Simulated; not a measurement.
**NaCl: testing the settings of optics runs**

Which of these optics inputs for NaCl end well? Each is run as it stands.

The COD entry's cell or inner coordinates are ideal or old and differ from later refinements, so a difference from it is no clean test against experiment.

Method: plane waves, PAW; the settings change from run to run, as each input shows.

## Step 1: Starting point

Symmetry: Fm-3m, No. 225, cubic system. Conventional cell: a = 5.605 Å, b = 5.605 Å, c = 5.605 Å, α = 90.00°, β = 90.00°, γ = 90.00°. Around Na (site symmetry m-3m) lie 6 Cl at 2.80 Å. Cl (site symmetry m-3m) has 6 Na at 2.80 Å in its first shell of neighbours.

Structure file:

```
CELL_PARAMETERS angstrom
0.00000 2.80273 2.80273
2.80273 0.00000 2.80273
2.80273 2.80273 0.00000
ATOMIC_POSITIONS crystal
Na 0.00000 0.00000 0.00000
Cl 0.50000 0.50000 0.50000
```

The cell was relaxed beforehand with r2SCAN; those runs aren't shown.

For scale, an earlier run with the standard settings (PBE, 6×6×6, gaussian width 0.1 eV, scissors 0 eV) gave ε∞ 2.77; tallest peak of ε₂: 5.0 at 8.80 eV.

## Step 2: Input 1

input.yaml reads:

```yaml
crystal:
  lattice:
    - [0.0, 2.8027319616, 2.8027319616]
    - [2.8027319616, 0.0, 2.8027319616]
    - [2.8027319616, 2.8027319616, 0.0]
  atoms:
    - { symbol: Na, position: [0.0, 0.0, 0.0] }
    - { symbol: Cl, position: [0.5, 0.5, 0.5] }
kpoints:
  mp_grid: { grid: [8, 8, 8] }
hamiltonian:
  xc: pbe
scf:
  occupations: { method: fixed }
output:
  optics:
    e_range: [2, 10]
    de: 0.05
    sigma: 0.4
    scissors: 1.0
    scheme: gaussian
    bands: scf
```

The run is started by

```bash
$ dft run input.yaml --threads 4 --pin off --max-ram 3686MiB --backend cpu --events-out ev --progress --plain --runs-dir out
```

Output:

```text
Warning: RAYON_NUM_THREADS=4 ignored (pool sized by the plan → 4); use --threads N
Engine: dft, aarch64-unknown-linux-gnu
Pseudopotentials: kind: paw
Pseudopotential: Na, paw, valence charge 9, recommended cutoff 420 eV (normal), Na.paw
Pseudopotential: Cl, paw, valence charge 7, recommended cutoff 420 eV (normal), Cl.paw
Functional definition: PBE
  parameter kappa = 0.804
  parameter beta = 0.06672455060314922
  exchange = pbe_x(kappa = kappa, mu = beta*pi^2/3)
  correlation = pbe_c(beta = beta)
Crystal: 2 atoms, lattice volume = 44.033 Å³
Basis set: ecut = 420 eV, 869 PW (Γ)
Bands: 12, of which v1, the nominal top of the filled ones, is band 8 counted from 1 (7 counted from 0)
Symmetry: 48 space group operations
Space group: Fm-3m (ITA 225), of the structure as read, at distance tolerance 3.5e-5 Å
k-points: 29 of 512
Non-local potential: Na, projectors of the file, l = 0: 3, l = 1: 2, l = 2: 1
Non-local potential: Cl, projectors of the file, l = 0: 2, l = 1: 2, l = 2: 2
PAW form: soft (Blöchl's): semilocal exchange-correlation on the pseudo side does not see the compensation charge
PAW one-centre angular grid: Na, 110 points (default); XC on 64 Gauss nodes
PAW one-centre angular grid: Cl, 110 points (default); XC on 64 Gauss nodes
Initial density: superposition of atomic densities (neutral atoms: chi_scale 0, normalization atom), corrected by the library's trained network
Initial wavefunctions: pseudopotential atomic-orbital guess
Functional: x = pbe(κ = 0.804, μ = 0.2195149727645171), c = pbe(β = 0.06672455060314922)
SCF iter   1: F=—  HF=-2569.546924 eV  |F-HF|=—  |Δ(HF+E_count)|=         —  Δρ=9.60e-4  dr2=5.69e-4  ethr=1.77e-3  ⟨swp⟩=4.9  Hψ=1768  notcnv=0  defer=48
preconditioner: auto → none  [insulator: Δε(μ)=5.178 eV  Ē_g=20.994 eV  n_scr=14 (ndim 8)  ℏωp=20.9 eV  f_vac=0.031  ε∞_Penn≈2.0]
SCF iter   2: F=—  HF=-2569.547073 eV  |F-HF|=—  |Δ(HF+E_count)|=   1.48e-4  Δρ=1.08e-3  dr2=7.80e-4  ethr=3.56e-6  ⟨swp⟩=2.0  Hψ=844  notcnv=0  defer=55
SCF iter   3: F=—  HF=-2569.546864 eV  |F-HF|=—  |Δ(HF+E_count)|=   2.08e-4  Δρ=5.38e-4  dr2=2.02e-4  ethr=3.56e-6  ⟨swp⟩=2.0  Hψ=408  notcnv=0  defer=55
SCF iter   4: F=—  HF=-2569.546803 eV  |F-HF|=—  |Δ(HF+E_count)|=   6.15e-5  Δρ=2.05e-4  dr2=2.99e-5  ethr=1.26e-6  ⟨swp⟩=2.2  Hψ=411  notcnv=0  defer=14
SCF iter   5: F=—  HF=-2569.546795 eV  |F-HF|=—  |Δ(HF+E_count)|=   7.63e-6  Δρ=4.94e-5  dr2=1.67e-6  ethr=1.87e-7  ⟨swp⟩=2.0  Hψ=441  notcnv=0
SCF iter   6: F=—  HF=-2569.546797 eV  |F-HF|=—  |Δ(HF+E_count)|=   1.45e-6  Δρ=2.84e-5  dr2=5.83e-7  ethr=1.05e-8  ⟨swp⟩=1.1  Hψ=360  notcnv=0
SCF iter   7: F=—  HF=-2569.546797 eV  |F-HF|=—  |Δ(HF+E_count)|=   1.47e-7  Δρ=1.39e-5  dr2=1.36e-7  ethr=3.64e-9  ⟨swp⟩=1.6  Hψ=420  notcnv=0
SCF iter   8: F=—  HF=-2569.546797 eV  |F-HF|=—  |Δ(HF+E_count)|=   4.14e-8  Δρ=3.74e-6  dr2=9.74e-9  ethr=8.50e-10  ⟨swp⟩=2.0  Hψ=429  notcnv=0
SCF iter   9: F=—  HF=-2569.546797 eV  |F-HF|=—  |Δ(HF+E_count)|=   3.07e-9  Δρ=7.22e-7  dr2=3.69e-10  ethr=6.09e-11  ⟨swp⟩=2.0  Hψ=450  notcnv=0
SCF iter  10: F=-2569.546797 eV  HF=-2569.546797 eV  |F-HF|=0.00e0  |Δ(HF+E_count)|=  1.27e-10  Δρ=8.85e-9  dr2=1.05e-14  ethr=1.00e-12  ⟨swp⟩=3.0  Hψ=1410  notcnv=0
SCF 1 converged in 10 iterations: F = -2569.546797 eV  dr2 = 1.05e-14
Optics k sum: 0 of 29 k-points
[...]
SCF converged after 10 iterations
Free energy (F): -2569.546797 eV
Harris-Foulkes:  -2569.546797 eV  (|F-HF|=0.00e0)
Internal energy: -2569.546797 eV  (E = F + TS)
E sigma→0 (E₀):  -2569.546797 eV
Fermi energy:    1.246684 eV
--- Per-component energies (eV) ---
  E_band       = -232.308767
  E_kinetic    = 283.303521
  E_local      = -1520.683784  (includes V_loc(G=0)·N_el)
  E_nonlocal   = 143.615241
  E_hartree    = 535.862879
  E_xc         = -147.177039
  E_vxc        = -173.501408  (∫ρ·V_xc dr)
  E_paw        = -922.546257  (= ΣΔE_a)
  E_vpaw       = -36.768160  (= ΣTr[D̂ρ^β])
  E_aug_tail   = 0.000069  (compensation charges beyond the density's cutoff)
  E_ewald      = -941.921428
  E_smearing   = -0.000000  (= −TS)
  E_closure    = 0.000000  (closes the sum)
  Σ components = -2569.546797   (vs F -2569.546797, Δ=0.00e0)
--- Band table (eV; the first three rows and the last of 29) ---
  k-point 0: bands = ["-47.6278", "-19.5391", "-19.5391", "-19.5391", "-11.4515", "1.2467", "1.2467", "1.2467", "6.4262", "12.2966", "12.2966", "12.2966"]
  k-point 1: bands = ["-47.6277", "-19.5439", "-19.5395", "-19.5395", "-11.4024", "0.8683", "1.2045", "1.2045", "6.9291", "11.7812", "12.4902", "12.4902"]
  k-point 2: bands = ["-47.6273", "-19.5552", "-19.5403", "-19.5403", "-11.2804", "0.1209", "1.1059", "1.1059", "7.9037", "11.2657", "12.5864", "12.5864"]
  k-point 28: bands = ["-47.6266", "-19.5543", "-19.5543", "-19.5502", "-11.0316", "0.0253", "0.0253", "0.4714", "10.1196", "10.9653", "10.9653", "12.6488"]
```

Wall time 1.3 s (4 threads of Arm Neoverse V1, shared host); peak memory 0.34 GiB.

From the head of optics.tsv:

```
# eps_inf(xx yy zz) = 2.329988 2.329988 2.329988
# eps_inf_bands = summed_by_request
# eps_inf_summed_bands(xx yy zz) = 2.329988 2.329988 2.329988
# eps2_relative_error = 0.0027
# eps_inf_relative_error = 0.0037
# f_sum_n_eff(xx yy zz) = 4.607940 4.607940 4.607940 of n_electrons = 16.000000
# n_bands = 12
# valid_up_to_ev = 10.849905
# least_direct_gap_ev = 5.179495e0 at k(fractional) = 0.000000 0.000000 0.000000, k_point = 0, channel = 0, bands = 7 8 (counted from 0)
```

The dielectric function from optics.tsv (isotropic), one row in 3:

```tsv
E (eV)	ε₂ xx	ε₁ xx
5.55	0.00	3.03
5.70	0.01	3.11
5.85	0.04	3.21
6.00	0.08	3.32
6.15	0.16	3.43
6.30	0.27	3.51
6.45	0.38	3.57
6.60	0.48	3.61
6.75	0.57	3.63
6.90	0.65	3.66
7.05	0.71	3.69
7.20	0.78	3.74
7.35	0.85	3.79
7.50	0.92	3.86
7.65	1.00	3.95
7.80	1.10	4.06
7.95	1.23	4.19
8.10	1.42	4.33
8.25	1.68	4.45
8.40	2.00	4.51
8.55	2.33	4.48
8.70	2.62	4.38
8.85	2.87	4.28
9.00	3.12	4.20
9.15	3.43	4.10
9.30	3.80	3.92
9.45	4.15	3.60
9.60	4.42	3.16
9.75	4.53	2.65
9.90	4.46	2.16
```

Tallest peaks of ε₂: 4.5 at 9.75 eV.

## Step 3: Input 2

Changes to input.yaml since step 2:

```diff
@@ -9,5 +9,5 @@
 kpoints:
-  mp_grid: { grid: [8, 8, 8] }
+  mp_grid: { grid: [4, 4, 4] }
 hamiltonian:
-  xc: pbe
+  xc: r2scan
 scf:
@@ -16,7 +16,8 @@
   optics:
-    e_range: [2, 10]
-    de: 0.05
-    sigma: 0.4
-    scissors: 1.0
+    e_range: [0, 15]
+    de: 0.1
+    sigma: 0.15
+    scissors: 1.5
     scheme: gaussian
     bands: scf
+    kdotp_interpolation: "off"
```

The run is started by

```bash
$ dft run input.yaml --threads 4 --pin off --max-ram 3686MiB --backend cpu --events-out ev --progress --plain --runs-dir out
```

Output:

```text
Warning: RAYON_NUM_THREADS=4 ignored (pool sized by the plan → 4); use --threads N
[... 2 set-up lines as earlier in the session ...]
Pseudopotential: Na, paw, valence charge 9, recommended cutoff 500 eV (meta_gga), Na.paw
Pseudopotential: Cl, paw, valence charge 7, recommended cutoff 500 eV (meta_gga), Cl.paw
Functional definition: r2SCAN
  parameter k0 = 0.174
  parameter k1 = 0.065
  parameter a1 = 4.9479
  exchange = r2scan_x(k0 = k0, k1 = k1, a1 = a1)
  correlation = r2scan_c
Crystal: 2 atoms, lattice volume = 44.033 Å³
Basis set: ecut = 500 eV, 1139 PW (Γ), exchange–correlation on 120×120×120 points (64 copies of the dense FFT grid, shifted against one another)
Bands: 12, of which v1, the nominal top of the filled ones, is band 8 counted from 1 (7 counted from 0)
[... 2 set-up lines as earlier in the session ...]
k-points: 8 of 64
[... 3 set-up lines as earlier in the session ...]
PAW frozen core: Na, regenerated for the run's functional (the file was generated under x = pbe(κ = 0.804, μ = 0.2195149727645171), c = pbe(β = 0.06672455060314922))
PAW frozen core: Cl, regenerated for the run's functional (the file was generated under x = pbe(κ = 0.804, μ = 0.2195149727645171), c = pbe(β = 0.06672455060314922))
PAW one-centre angular grid: Na, 302 points (default); XC on 339 of its mesh's 2595 points in the sphere
PAW one-centre angular grid: Cl, 302 points (default); XC on 160 Gauss nodes
[... 2 set-up lines as earlier in the session ...]
Functional: x = r2scan, c = r2scan; τ floored in thin density (d = 2e-4 eV/Å³)
SCF iter   1: F=—  HF=-2576.316475 eV  |F-HF|=—  |Δ(HF+E_count)|=         —  Δρ=7.14e-3  dr2=9.86e-3  dr2_τ=1.98e-3  ethr=1.77e-3  ⟨swp⟩=4.8  Hψ=497  notcnv=0  defer=11
preconditioner: auto → none  [insulator: Δε(μ)=5.955 eV  Ē_g=14.621 eV  n_scr=14 (ndim 8)  ℏωp=15.8 eV  f_vac=0.022  ε∞_Penn≈2.2]
SCF iter   2: F=—  HF=-2576.325946 eV  |F-HF|=—  |Δ(HF+E_count)|=   9.47e-3  Δρ=2.04e-3  dr2=9.85e-4  dr2_τ=2.19e-4  ethr=6.16e-5  ⟨swp⟩=2.4  Hψ=248  notcnv=0  defer=12
SCF iter   3: F=—  HF=-2576.326024 eV  |F-HF|=—  |Δ(HF+E_count)|=   7.87e-5  Δρ=6.35e-4  dr2=1.20e-4  dr2_τ=2.51e-5  ethr=6.16e-6  ⟨swp⟩=2.6  Hψ=168  notcnv=0  defer=12
SCF iter   4: F=—  HF=-2576.326029 eV  |F-HF|=—  |Δ(HF+E_count)|=   4.72e-6  Δρ=2.92e-4  dr2=1.45e-5  dr2_τ=1.51e-6  ethr=7.47e-7  ⟨swp⟩=2.1  Hψ=121  notcnv=0  defer=10
SCF iter   5: F=—  HF=-2576.326037 eV  |F-HF|=—  |Δ(HF+E_count)|=   8.03e-6  Δρ=1.58e-5  dr2=1.18e-7  dr2_τ=1.10e-8  ethr=9.05e-8  ⟨swp⟩=3.0  Hψ=160  notcnv=0
SCF iter   6: F=—  HF=-2576.326028 eV  |F-HF|=—  |Δ(HF+E_count)|=   8.70e-6  Δρ=2.62e-6  dr2=2.72e-9  dr2_τ=2.69e-10  ethr=7.36e-10  ⟨swp⟩=2.0  Hψ=127  notcnv=0
SCF iter   7: F=—  HF=-2576.326028 eV  |F-HF|=—  |Δ(HF+E_count)|=  3.55e-11  Δρ=2.51e-7  dr2=2.74e-11  dr2_τ=1.47e-12  ethr=1.70e-11  ⟨swp⟩=2.1  Hψ=131  notcnv=0
SCF iter   8: F=-2576.326028 eV  HF=-2576.326028 eV  |F-HF|=4.55e-13  |Δ(HF+E_count)|=  3.64e-12  Δρ=1.54e-8  dr2=4.24e-14  dr2_τ=2.10e-14  ethr=1.00e-12  ⟨swp⟩=3.9  Hψ=322  notcnv=0
SCF 1 converged in 8 iterations: F = -2576.326028 eV  dr2 = 4.24e-14
NSCF: frozen V_eff on 1 k-points
SCF converged after 8 iterations
Free energy (F): -2576.326028 eV
Harris-Foulkes:  -2576.326028 eV  (|F-HF|=4.55e-13)
Internal energy: -2576.326028 eV  (E = F + TS)
E sigma→0 (E₀):  -2576.326028 eV
Fermi energy:    0.820987 eV
--- Per-component energies (eV) ---
  E_band       = -248.080303
  E_kinetic    = 282.842796
  E_local      = -1522.589672  (includes V_loc(G=0)·N_el)
  E_nonlocal   = 144.215317
  E_hartree    = 537.445862
  E_xc         = -141.795582
  E_vxc        = -191.302956  (∫ρ·V_xc dr)
  E_paw        = -934.360688  (= ΣΔE_a)
  E_vpaw       = -48.287921  (= ΣTr[D̂ρ^β])
  E_aug_tail   = 0.000041  (compensation charges beyond the density's cutoff)
  E_vtau       = 12.150373  (kinetic-family band-sum trace: ∫τ·v_τ [+ j·A + Jᵃ·Aᵃ] dr)
  E_ewald      = -941.921428
  E_core_change = -0.162674  (= ΣΔE_core)
  E_smearing   = -0.000000  (= −TS)
  E_closure    = 0.000000  (closes the sum)
  Σ components = -2576.326028   (vs F -2576.326028, Δ=0.00e0)
--- Band table (eV; the first three rows and the last of 8) ---
  k-point 0: bands = ["-50.1564", "-20.5650", "-20.5650", "-20.5650", "-12.4366", "0.8210", "0.8210", "0.8210", "6.7951", "12.5591", "12.5591", "12.5591"]
  k-point 1: bands = ["-50.1561", "-20.5809", "-20.5660", "-20.5660", "-12.2618", "-0.2962", "0.6757", "0.6757", "8.2534", "11.5543", "12.9067", "12.9067"]
  k-point 2: bands = ["-50.1557", "-20.5966", "-20.5670", "-20.5670", "-12.0762", "-1.1632", "0.5390", "0.5390", "8.7757", "12.5223", "12.5223", "12.5885"]
  k-point 7: bands = ["-50.1554", "-20.5795", "-20.5795", "-20.5759", "-12.0066", "-0.4209", "-0.4209", "0.0433", "10.5898", "11.2262", "11.2262", "13.1149"]
```

Wall time 0.96 s (4 threads of Arm Neoverse V1, shared host); peak memory 0.35 GiB.

optics.tsv begins:

```
# eps_inf(xx yy zz) = 2.162138 2.162138 2.162138
# eps_inf_bands = summed_by_request
# eps_inf_summed_bands(xx yy zz) = 2.162138 2.162138 2.162138
# eps_inf_relative_error = 0.0800
# f_sum_n_eff(xx yy zz) = 4.880782 4.880782 4.880782 of n_electrons = 16.000000
# n_bands = 12
# valid_up_to_ev = 12.788082
# least_direct_gap_ev = 5.974126e0 at k(fractional) = 0.000000 0.000000 0.000000, k_point = 0, channel = 0, bands = 7 8 (counted from 0)
```

The dielectric function from optics.tsv (isotropic), one row in 4 (narrow peaks fall between the rows), cut at 12.7 eV, above which the bands summed leave lines out:

```
E (eV)  ε₂ xx  ε₁ xx
  6.90   0.00   3.05
  7.30   0.39   3.87
  7.70   0.16   2.47
  8.10   0.00   3.33
  8.50   0.00   4.04
  8.90   1.41   6.92
  9.30   0.64   1.67
  9.70   4.08   5.67
 10.10   0.16   2.55
 10.50   1.48   7.22
 10.90  14.94  -1.70
 11.30   0.97   0.93
 11.70   1.18  -0.40
 12.10   0.82   2.96
 12.50   6.04   2.79
```

Tallest peaks of ε₂ in the range shown: 5.6 at 9.10 eV, 14.9 at 10.90 eV, 6.0 at 12.50 eV.

## Step 4: Input 3

Changes to input.yaml since step 3:

```diff
@@ -9,5 +9,5 @@
 kpoints:
-  mp_grid: { grid: [4, 4, 4] }
+  mp_grid: { grid: [6, 6, 6] }
 hamiltonian:
-  xc: r2scan
+  xc: pbe
 scf:
@@ -16,8 +16,7 @@
   optics:
-    e_range: [0, 15]
+    e_range: [2, 30]
     de: 0.1
     sigma: 0.15
-    scissors: 1.5
+    scissors: 2.5
     scheme: gaussian
-    bands: scf
-    kdotp_interpolation: "off"
+    bands: auto
```

The run is started by

```bash
$ dft run input.yaml --threads 4 --pin off --max-ram 3686MiB --backend cpu --events-out ev --progress --plain --runs-dir out
```

Output:

```text
Warning: RAYON_NUM_THREADS=4 ignored (pool sized by the plan → 4); use --threads N
[... 9 set-up lines as earlier in the session ...]
Crystal: 2 atoms, lattice volume = 44.033 Å³
Basis set: ecut = 420 eV, 869 PW (Γ)
Bands: 12, of which v1, the nominal top of the filled ones, is band 8 counted from 1 (7 counted from 0)
[... 2 set-up lines as earlier in the session ...]
k-points: 16 of 216
[... 8 set-up lines as earlier in the session ...]
SCF iter   1: F=—  HF=-2569.546907 eV  |F-HF|=—  |Δ(HF+E_count)|=         —  Δρ=1.01e-3  dr2=6.20e-4  ethr=1.77e-3  ⟨swp⟩=4.9  Hψ=975  notcnv=0  defer=24
preconditioner: auto → none  [insulator: Δε(μ)=5.178 eV  Ē_g=21.000 eV  n_scr=14 (ndim 8)  ℏωp=20.9 eV  f_vac=0.031  ε∞_Penn≈2.0]
SCF iter   2: F=—  HF=-2569.547076 eV  |F-HF|=—  |Δ(HF+E_count)|=   1.69e-4  Δρ=1.12e-3  dr2=8.34e-4  ethr=3.87e-6  ⟨swp⟩=2.0  Hψ=465  notcnv=0  defer=30
SCF iter   3: F=—  HF=-2569.546851 eV  |F-HF|=—  |Δ(HF+E_count)|=   2.25e-4  Δρ=5.58e-4  dr2=2.14e-4  ethr=3.87e-6  ⟨swp⟩=2.1  Hψ=234  notcnv=0  defer=30
SCF iter   4: F=—  HF=-2569.546787 eV  |F-HF|=—  |Δ(HF+E_count)|=   6.45e-5  Δρ=2.20e-4  dr2=3.40e-5  ethr=1.34e-6  ⟨swp⟩=2.1  Hψ=222  notcnv=0  defer=10
SCF iter   5: F=—  HF=-2569.546777 eV  |F-HF|=—  |Δ(HF+E_count)|=   1.02e-5  Δρ=4.89e-5  dr2=1.57e-6  ethr=2.13e-7  ⟨swp⟩=2.0  Hψ=248  notcnv=0
SCF iter   6: F=—  HF=-2569.546775 eV  |F-HF|=—  |Δ(HF+E_count)|=   1.33e-6  Δρ=3.32e-5  dr2=7.78e-7  ethr=9.82e-9  ⟨swp⟩=1.0  Hψ=192  notcnv=0
SCF iter   7: F=—  HF=-2569.546775 eV  |F-HF|=—  |Δ(HF+E_count)|=   1.86e-7  Δρ=1.77e-5  dr2=2.20e-7  ethr=4.86e-9  ⟨swp⟩=1.0  Hψ=192  notcnv=0
SCF iter   8: F=—  HF=-2569.546775 eV  |F-HF|=—  |Δ(HF+E_count)|=   6.69e-8  Δρ=4.48e-6  dr2=1.35e-8  ethr=1.37e-9  ⟨swp⟩=2.0  Hψ=241  notcnv=0
SCF iter   9: F=—  HF=-2569.546775 eV  |F-HF|=—  |Δ(HF+E_count)|=   3.98e-9  Δρ=1.15e-6  dr2=9.16e-10  ethr=8.42e-11  ⟨swp⟩=2.1  Hψ=247  notcnv=0
SCF iter  10: F=-2569.546775 eV  HF=-2569.546775 eV  |F-HF|=4.55e-13  |Δ(HF+E_count)|=  3.06e-10  Δρ=1.01e-8  dr2=1.35e-14  ethr=1.00e-12  ⟨swp⟩=3.1  Hψ=793  notcnv=0
SCF 1 converged in 10 iterations: F = -2569.546775 eV  dr2 = 1.35e-14
NSCF: frozen V_eff on 16 k-points
Optics k sum: 0 of 16 k-points
[...]
NSCF: frozen V_eff on 1 k-points
NSCF: frozen V_eff on 1 k-points
output.optics: what the bands over the 35 summed would add to eps1, eps2 and the energy-loss function is held between a lower and an upper bound (5 Lanczos steps). eps1, eps2 and their loss function (loss_summed_bands) are given on every row as the summed bands alone make them. Along an axis, on a row where the two bounds hold the loss function to about 1 % of the greater of itself and 0.5 % of |1/eps|, its cell (loss_completed) is given, with the completed eps1 and eps2 that it is formed of (a cell that is left empty reads nan in the table and null in the record). The two bounds hold it so along every axis on all 281 rows up to 30.000 eV. The run works to bound the rows up to 29.099 eV and no higher ones: a peak of the loss function over that energy may be left empty with no warning. To have the run work for it, set output.optics.bands.spectra_wanted_up_to to a higher energy. perfect_screening_sum, loss_f_sum_n_eff and, beside carriers, perfect_screening_limit are those of loss_summed_bands: over the bounded function the two sums would run over rows that are not all bounded, and lack what the bands left out lay past the top of the energy grid. Bounded is said of the bands left out alone, which are those that the basis at basis.ecutwfc holds: it says nothing of that cutoff, of the k-point mesh, of what the sum inside its cells errs by (eps2_relative_error), of the factors of all_electron_strengths, nor of how far the SCF is converged. The bands left out are taken at the k-points, and what their mean over the points' cells stands off that by is in neither bound: the run's estimate of it, which the test of a row counts in, is 0.03 % of |eps| at the most among the values given; where the mean stood off by over 0.5 % the points' spread read 0.1 to 3 times that
SCF converged after 10 iterations
Free energy (F): -2569.546775 eV
Harris-Foulkes:  -2569.546775 eV  (|F-HF|=4.55e-13)
Internal energy: -2569.546775 eV  (E = F + TS)
E sigma→0 (E₀):  -2569.546775 eV
Fermi energy:    1.246733 eV
--- Per-component energies (eV) ---
  E_band       = -232.308611
  E_kinetic    = 283.303902
  E_local      = -1520.684099  (includes V_loc(G=0)·N_el)
  E_nonlocal   = 143.615156
  E_hartree    = 535.863073
  E_xc         = -147.177133
  E_vxc        = -173.501526  (∫ρ·V_xc dr)
  E_paw        = -922.546316  (= ΣΔE_a)
  E_vpaw       = -36.768257  (= ΣTr[D̂ρ^β])
  E_aug_tail   = 0.000069  (compensation charges beyond the density's cutoff)
  E_ewald      = -941.921428
  E_smearing   = -0.000000  (= −TS)
  E_closure    = 0.000000  (closes the sum)
  Σ components = -2569.546775   (vs F -2569.546775, Δ=0.00e0)
--- Band table (eV; the first three rows and the last of 16) ---
  k-point 0: bands = ["-47.6278", "-19.5392", "-19.5392", "-19.5392", "-11.4514", "1.2467", "1.2467", "1.2467", "6.4262", "12.2966", "12.2966", "12.2966"]
  k-point 1: bands = ["-47.6276", "-19.5472", "-19.5397", "-19.5397", "-11.3671", "0.6301", "1.1752", "1.1752", "7.2490", "11.5455", "12.5815", "12.5815"]
  k-point 2: bands = ["-47.6272", "-19.5631", "-19.5409", "-19.5409", "-11.1909", "-0.3253", "1.0388", "1.0388", "8.3468", "11.3954", "12.4026", "12.4026"]
  k-point 15: bands = ["-47.6267", "-19.5576", "-19.5511", "-19.5496", "-11.0361", "-0.2293", "0.3096", "0.5108", "9.6733", "10.1249", "11.8160", "13.3599"]
```

Wall time 2.4 s (4 threads of Arm Neoverse V1, shared host); peak memory 0.51 GiB.

optics.tsv begins:

```
# eps_inf(xx yy zz) = 2.417718 2.417718 2.417718
# eps_inf_bands = all
# eps_inf_summed_bands(xx yy zz) = 2.396836 2.396836 2.396836
# eps_inf_completed(xx yy zz) = 2.417718 2.417718 2.417718
# eps2_relative_error = 0.0010
# eps_inf_relative_error = 0.0039
# f_sum_n_eff(xx yy zz) = 8.895657 8.895657 8.895657 of n_electrons = 16.000000
# n_bands = 35
# n_bands_set_by = photon_energy
# valid_up_to_ev = 40.051025
# least_direct_gap_ev = 5.179472e0 at k(fractional) = 0.000000 0.000000 0.000000, k_point = 0, channel = 0, bands = 7 8 (counted from 0)
```

The dielectric function from optics.tsv (isotropic), one row in 15 (narrow peaks fall between the rows):

```tsv
E (eV)	ε₂ xx	ε₁ xx
7.30	0.00	3.35
8.80	0.82	4.00
10.30	2.90	4.39
11.80	3.61	1.75
13.30	4.89	0.82
14.80	2.30	-0.90
16.30	1.05	-0.73
17.80	0.80	-0.15
19.30	0.64	0.09
20.80	0.70	0.13
22.30	0.36	0.21
23.80	0.20	0.28
25.30	0.13	0.45
26.80	0.09	0.53
28.30	0.07	0.61
29.80	0.05	0.69
```

Tallest peaks of ε₂: 5.0 at 11.30 eV, 4.9 at 13.30 eV, 4.3 at 13.90 eV.

## Step 5: Summary

```tsv
input	settings	ended	result	time
1	PBE, 8×8×8, gaussian width 0.4 eV, scissors 1 eV	converged	ε∞ 2.33; tallest peak of ε₂: 4.5 at 9.75 eV (range ends at 10.0 eV)	1.3 s
2	r2SCAN, 4×4×4, gaussian width 0.15 eV, scissors 1.5 eV	converged	ε∞ 2.16; tallest peak of ε₂: 14.9 at 10.90 eV (complete to 12.7 eV)	0.96 s
3	PBE, 6×6×6, gaussian width 0.15 eV, scissors 2.5 eV	converged	ε∞ 2.42; tallest peak of ε₂: 5.0 at 11.30 eV	2.4 s
```

3 converged. Among the runs without a faulty setting ε∞ spans 2.16 (r2SCAN, scissors 1.5 eV) to 2.42 (PBE, scissors 2.5 eV); meshes, bands summed and other settings differ too, as the inputs show. These values shouldn't be quoted for the material: the settings weren't chosen for accuracy.
